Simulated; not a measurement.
# GeH₄+ (doublet): one geometry, many settings at scale of all distances = 1.747, part 2 of 2

Gaussian basis; the settings change from run to run. The steps go on from the part before.

## 7. NEVPT2(5,5)/def2-SVP

in.yaml reads:

```yaml
crystal:
  periodic: [false, false, false]
  atoms:
    - {symbol: Ge, position_ang: [0.000000, 0.000000, 0.000000]}
    - {symbol: H, position_ang: [0.980597, 1.806267, 1.803936]}
    - {symbol: H, position_ang: [-0.995550, -1.798868, 1.803140]}
    - {symbol: H, position_ang: [-0.976964, 1.800838, -1.811321]}
    - {symbol: H, position_ang: [0.991917, -1.808237, -1.795755]}
basis:
  gaussian: {orbitals: def2-SVP, fitting: {mean_field: def2-universal-jkfit}}
total_charge: 1
magnetization: {spin_polarized: false, initial_magnetization: 1}
correlation: {method: sc_nevpt2, electrons: outside_noble_gas, active_space: {window: {electrons: 5, orbitals: 5}}}
```

The run is started by

```console
$ dft run in.yaml --threads 1 --pin off --events-out ev --progress --plain --max-ram 2393MiB
```

Standard output (excerpt; [...] marks lines left out):

```text
Functional definition: HF
  name "HF"
  cite "Fock, Z. Phys. 61, 126 (1930) doi:10.1007/BF01340294"
  parent pbe
[...]
338 factors; integrals over basis functions are off by at most 6.1e-1 eV
[...]
mean field -56507.58748253 eV, -2076.6155377644 hartree, gradient 2.1e-6 eV, S^2 0.750000; 11 other end points of the search recorded, 0 dependent functions left out
reference -56506.24473071 eV, -2076.5661925451 hartree; 18, 17 occupied and 34, 35 virtual orbitals, 338 factors
state -56512.73293567 eV, -2076.8046296796 hartree
state -56512.73293567 eV, -2076.8046296796 hartree; corrected -56513.85597803 eV, -2076.8459007252 hartree
the orbitals are reached from a further start. From the first start the search ends at -56512.73293184 eV, -2076.8046295390 hartree
Total energy: -56513.85597803 eV, -2076.8459007252 hartree
```

Wall time 6.5 s (1 thread of Arm Neoverse V2, shared host).

From the report: 52 determinants; active occupations 1.63, 1.08, 1.01, 0.91, 0.37.

## 8. MRCISD+Q(3,7)/6-31G

Edit in.yaml of step 7 so:

```diff
@@ -9,5 +9,6 @@
 basis:
-  gaussian: {orbitals: def2-SVP, fitting: {mean_field: def2-universal-jkfit}}
+  gaussian: {orbitals: 6-31G}
 total_charge: 1
 magnetization: {spin_polarized: false, initial_magnetization: 1}
-correlation: {method: sc_nevpt2, electrons: outside_noble_gas, active_space: {window: {electrons: 5, orbitals: 5}}}
+hamiltonian: {pseudopotentials: {relativity: scalar}}
+correlation: {method: fic_mrcisd_q, electrons: outside_noble_gas, active_space: {window: {electrons: 3, orbitals: 7}, states: [{multiplicity: 2, weights: [1, 1]}], root: 0}}
```

Launched as before.

Standard output:

```text
Functional definition: HF
  name "HF"
  cite "Fock, Z. Phys. 61, 126 (1930) doi:10.1007/BF01340294"
  parent pbe
  exchange = exact_x
  correlation = 0
608 factors; integrals over basis functions are off by at most 7.3e-8 eV
mean field evaluation 1: about -56976.7946 eV, gradient 6.8e0 eV
mean field evaluation 2: about -56976.8004 eV, gradient 6.8e0 eV
mean field evaluation 4: about -56976.9577 eV, gradient 8.8e-1 eV
mean field evaluation 8: about -56976.9697 eV, gradient 5.3e-3 eV
mean field evaluation 16: about -56976.9697 eV, gradient 9.6e-5 eV
mean field evaluation 32: about -56977.0928 eV, gradient 1.3e0 eV
mean field evaluation 64: about -56976.5783 eV, gradient 7.7e-1 eV
mean field evaluation 96: about -56977.0356 eV, gradient 2.8e0 eV
mean field evaluation 128: about -56976.8195 eV, gradient 6.2e0 eV
mean field evaluation 160: about -56976.9581 eV, gradient 8.9e-1 eV
mean field -56978.32230453 eV, -2093.9147233975 hartree, gradient 4.9e-6 eV, S^2 0.750000; 12 other end points of the search recorded, 0 dependent functions left out
reference -56976.96974064 eV, -2093.8650175913 hartree; 18, 17 occupied and 19, 20 virtual orbitals, 608 factors
state -56981.88825322 eV, -2094.0457695947 hartree
state -56981.85964455 eV, -2094.0447182456 hartree
contracted CI cycle   1: correlation 0.00000000 eV, 0.0000000000 hartree, residual 7.23e0 eV
contracted CI cycle   2: correlation -2.16273169 eV, -0.0794789237 hartree, residual 3.43e0 eV
contracted CI cycle   3: correlation -2.47496982 eV, -0.0909534634 hartree, residual 1.08e0 eV
contracted CI cycle   4: correlation -2.50798733 eV, -0.0921668344 hartree, residual 4.96e-1 eV
contracted CI cycle   5: correlation -2.51586046 eV, -0.0924561668 hartree, residual 2.41e-1 eV
contracted CI cycle   6: correlation -2.51811298 eV, -0.0925389451 hartree, residual 1.50e-1 eV
contracted CI cycle   7: correlation -2.51898186 eV, -0.0925708759 hartree, residual 9.79e-2 eV
contracted CI cycle   8: correlation -2.51934297 eV, -0.0925841464 hartree, residual 5.99e-2 eV
contracted CI cycle   9: correlation -2.51944057 eV, -0.0925877331 hartree, residual 2.65e-2 eV
contracted CI cycle  10: correlation -2.51945971 eV, -0.0925884366 hartree, residual 1.27e-2 eV
contracted CI cycle  11: correlation -2.51946430 eV, -0.0925886054 hartree, residual 5.96e-3 eV
contracted CI cycle  12: correlation -2.51946534 eV, -0.0925886435 hartree, residual 3.35e-3 eV
contracted CI cycle  13: correlation -2.51946573 eV, -0.0925886578 hartree, residual 2.21e-3 eV
contracted CI cycle  14: correlation -2.51946590 eV, -0.0925886640 hartree, residual 1.41e-3 eV
contracted CI cycle  15: correlation -2.51946598 eV, -0.0925886672 hartree, residual 1.16e-3 eV
contracted CI cycle  16: correlation -2.51946605 eV, -0.0925886697 hartree, residual 1.03e-3 eV
contracted CI cycle  17: correlation -2.51946608 eV, -0.0925886708 hartree, residual 5.64e-4 eV
contracted CI cycle  18: correlation -2.51946609 eV, -0.0925886711 hartree, residual 3.04e-4 eV
contracted CI cycle  19: correlation -2.51946609 eV, -0.0925886712 hartree, residual 1.38e-4 eV
state -56981.88825322 eV, -2094.0457695947 hartree; corrected -56985.02318874 eV, -2094.1609763502 hartree
contracted CI cycle   1: correlation 0.00000000 eV, 0.0000000000 hartree, residual 7.22e0 eV
contracted CI cycle   2: correlation -2.16139332 eV, -0.0794297393 hartree, residual 3.45e0 eV
contracted CI cycle   3: correlation -2.47405588 eV, -0.0909198768 hartree, residual 1.09e0 eV
contracted CI cycle   4: correlation -2.50796731 eV, -0.0921660988 hartree, residual 5.05e-1 eV
contracted CI cycle   5: correlation -2.51621349 eV, -0.0924691400 hartree, residual 2.45e-1 eV
contracted CI cycle   6: correlation -2.51861938 eV, -0.0925575549 hartree, residual 1.57e-1 eV
contracted CI cycle   7: correlation -2.51957614 eV, -0.0925927154 hartree, residual 1.03e-1 eV
contracted CI cycle   8: correlation -2.51998623 eV, -0.0926077860 hartree, residual 6.45e-2 eV
contracted CI cycle   9: correlation -2.52010560 eV, -0.0926121726 hartree, residual 3.10e-2 eV
contracted CI cycle  10: correlation -2.52013615 eV, -0.0926132953 hartree, residual 1.87e-2 eV
contracted CI cycle  11: correlation -2.52015019 eV, -0.0926138114 hartree, residual 1.40e-2 eV
contracted CI cycle  12: correlation -2.52015940 eV, -0.0926141497 hartree, residual 1.28e-2 eV
contracted CI cycle  13: correlation -2.52016551 eV, -0.0926143742 hartree, residual 8.81e-3 eV
contracted CI cycle  14: correlation -2.52016760 eV, -0.0926144512 hartree, residual 4.24e-3 eV
contracted CI cycle  15: correlation -2.52016811 eV, -0.0926144696 hartree, residual 2.02e-3 eV
contracted CI cycle  16: correlation -2.52016822 eV, -0.0926144738 hartree, residual 9.23e-4 eV
contracted CI cycle  17: correlation -2.52016824 eV, -0.0926144745 hartree, residual 3.45e-4 eV
state -56981.85964455 eV, -2094.0447182456 hartree; corrected -56985.00430881 eV, -2094.1602825255 hartree
WARN: 2 active orbitals are nearly empty or full. The corrections depend on them more than the energy does, and are more stable in an active space without them
Total energy: -56985.02318874 eV, -2094.1609763502 hartree
Relativity: scalar
```

It took 24 s on 1 thread of Arm Neoverse V2, shared host.

From the report: 72 determinants; active occupations (of the averaged states) 1.07, 1.03, 0.90, 0.00, 0.00, 0.00, 0.00. The report marks this result as in doubt.

## 9. CCSDT/6-31G

in.yaml reads:

```yaml
crystal:
  periodic: [false, false, false]
  atoms:
    - {symbol: Ge, position_ang: [0.000000, 0.000000, 0.000000]}
    - {symbol: H, position_ang: [0.980597, 1.806267, 1.803936]}
    - {symbol: H, position_ang: [-0.995550, -1.798868, 1.803140]}
    - {symbol: H, position_ang: [-0.976964, 1.800838, -1.811321]}
    - {symbol: H, position_ang: [0.991917, -1.808237, -1.795755]}
basis:
  gaussian: {orbitals: 6-31G}
total_charge: 1
magnetization: {spin_polarized: true, initial_magnetization: 1}
hamiltonian: {xc: {name: B3LYP}}
correlation: {method: ccsdt, electrons: outside_noble_gas}
```

Launched as before.

Standard output (excerpt; [...] marks lines left out):

```text
Functional definition: B3LYP
  name "B3LYP"
  cite "Stephens, Devlin, Chabalowski & Frisch, J. Phys. Chem. 98, 11623 (1994) doi:10.1021/j100096a001"
  cite "Becke, Phys. Rev. A 38, 3098 (1988) doi:10.1103/PhysRevA.38.3098"
  cite "Lee, Yang & Parr, Phys. Rev. B 37, 785 (1988) doi:10.1103/PhysRevB.37.785"
  cite "Vosko, Wilk & Nusair, Can. J. Phys. 58, 1200 (1980) doi:10.1139/p80-159"
[...]
608 factors; integrals over basis functions are off by at most 7.3e-8 eV
[...]
mean field -56555.90175484 eV, -2078.3910545233 hartree, gradient 2.5e-6 eV, S^2 2.041491; 18 other end points of the search recorded, 0 dependent functions left out
14 core orbitals not correlated: weight in the atoms' cores, before any rotation towards them, 1.000 or more for the frozen orbitals, at most 0.000 for the correlated occupied ones
reference -56509.41194181 eV, -2076.6825854063 hartree; 4, 3 occupied and 19, 20 virtual orbitals, 608 factors
second order -0.99605331 eV of doubles, -0.54618167 eV of singles
cycle   1  -1.88646988 eV  change   -3.4e-1 eV  update   7.9e-2
[...]
cycle  25  -2.48497515 eV  change    2.6e-7 eV  update   1.8e-7
Total energy: -56511.89691695 eV, -2076.7739065585 hartree
```

Wall time 19 s (1 thread of Arm Neoverse V2, shared host).

From the report: ⟨S²⟩ of the determinant 2.041 (pure doublet: 0.75); correlation -2.4850 eV; T1 0.072; largest double amplitude 0.33. The determinant is far from a pure spin state, so its energy mixes those of several spin states (harmless only where they are near-degenerate, as at dissociation). The orbitals are Kohn-Sham ones, so correlation energy and T1 don't compare with those on Hartree-Fock orbitals.

## 10. CCSDT(Q)/B on ROHF/6-31G

Edit in.yaml of step 9 so:

```diff
@@ -11,4 +11,5 @@
 total_charge: 1
-magnetization: {spin_polarized: true, initial_magnetization: 1}
-hamiltonian: {xc: {name: B3LYP}}
-correlation: {method: ccsdt, electrons: outside_noble_gas}
+magnetization: {spin_polarized: false, initial_magnetization: 1}
+hamiltonian: {pseudopotentials: {relativity: scalar}}
+correlation: {method: ccsdt_q_b, electrons: outside_noble_gas}
+accuracy: high
```

Launched as before.

Standard output (excerpt; [...] marks lines left out):

```text
Functional definition: HF
  name "HF"
  cite "Fock, Z. Phys. 61, 126 (1930) doi:10.1007/BF01340294"
  parent pbe
[...]
619 factors; integrals over basis functions are off by at most 5.2e-9 eV
[...]
mean field -56978.32230457 eV, -2093.9147233988 hartree, gradient 1.9e-8 eV, S^2 0.750000; 14 other end points of the search recorded, 0 dependent functions left out
[...]
determinant -56978.32230457 eV, -2093.9147233988 hartree, with singles and doubles -56983.83865467 eV, -2094.1174455261 hartree
determinant -56977.22817832 eV, -2093.8745150008 hartree, with singles and doubles -56983.75591906 eV, -2094.1144050486 hartree
determinant -56977.22817832 eV, -2093.8745150008 hartree, with singles and doubles -56983.75592354 eV, -2094.1144052130 hartree
determinant -56976.96974067 eV, -2093.8650175926 hartree, with singles and doubles -56983.21183924 eV, -2094.0944104837 hartree
[...]
determinant -56977.22817832 eV, -2093.8745150008 hartree, with singles and doubles -56984.12304652 eV, -2094.1278967338 hartree
determinant -56976.58651565 eV, -2093.8509343328 hartree, with no singles and doubles
[...]
unrestricted determinant -56983.39639718 eV, -2094.1011928628 hartree, S^2 2.5140
14 core orbitals not correlated: weight in the atoms' cores, before any rotation towards them, 1.000 or more for the frozen orbitals, at most 0.000 for the correlated occupied ones
reference -56978.32230457 eV, -2093.9147233988 hartree; 4, 3 occupied and 19, 20 virtual orbitals, 619 factors
second order -3.41474128 eV of doubles, -0.00258194 eV of singles
cycle   1  -6.05303278 eV  change    5.5e-6 eV  update   9.2e-2
[...]
the amplitudes didn't converge, or were refused; trying again from first-order amplitudes
[...]
cycle 143  -6.41310091 eV  change  -1.5e-11 eV  update  1.9e-10
perturbative correction -0.09802392 eV, -0.0036023128 hartree
WARN: these amplitudes may be one of several solutions (largest doubles amplitude 0.55, level shift 2.21 eV)
Total energy: -56984.83342940 eV, -2094.1540028232 hartree
Relativity: scalar
```

Run time: 34 s. Hardware: 1 thread of Arm Neoverse V2, shared host.

From the report: correlation -6.5111 eV; T1 0.164; largest double amplitude 0.55. The report flags that the cluster equations may have other roots.

## 11. All runs side by side

Where basis and cores are those of an earlier FCI/6-31G run (-56512.0640 eV), and the state is the same kind, the miss against it is given. † marks a result that the program doubts.

```tsv
level	correlated	functions	energy (eV)	from FCI (meV)	time
HF/6-31G (beside a point charge)		37	-56513.5165		1.7 s
HF/cc-pVDZ †		47	-56513.9235		0.63 s
BCCD on UHF/STO-3G †	outside noble gas	22	-55875.7195		3.7 s
MP2 on UHF/6-31G	outside noble gas	37	-56511.1670	897.0	1.6 s
CCSD on ROHF/6-31G †	outside noble gas	37	-56511.4303	633.7	9 s
NEVPT2(5,5)/def2-SVP	outside noble gas	52	-56513.8560		6.5 s
MRCISD+Q(3,7)/6-31G (lowest root of an average, relativity set) †	outside noble gas	37	-56985.0232		24 s
CCSDT/6-31G (on B3LYP orbitals)	outside noble gas	37	-56511.8969	167.1	19 s
CCSDT(Q)/B on ROHF/6-31G (relativity set) †	outside noble gas	37	-56984.8334		34 s
```

## 12. Summary of results

What follows sums up all 2 parts.

| quantity | value |
| --- | --- |
| runs | 9 |
| quickest | HF/cc-pVDZ †, 0.63 s |
| slowest | CCSDT(Q)/B on ROHF/6-31G (relativity set) †, 34 s |

In words: Total energies in different bases, with other cores or another treatment of relativity can't be set against each other. CCSDT(Q)/B on ROHF/6-31G (relativity set) † took 54 times as long as HF/cc-pVDZ †; the jobs differ in more than the method. Among the correlated runs with a miss given, it spans +167 to +897 meV. Cores frozen from Kohn-Sham orbitals shift the total energy.
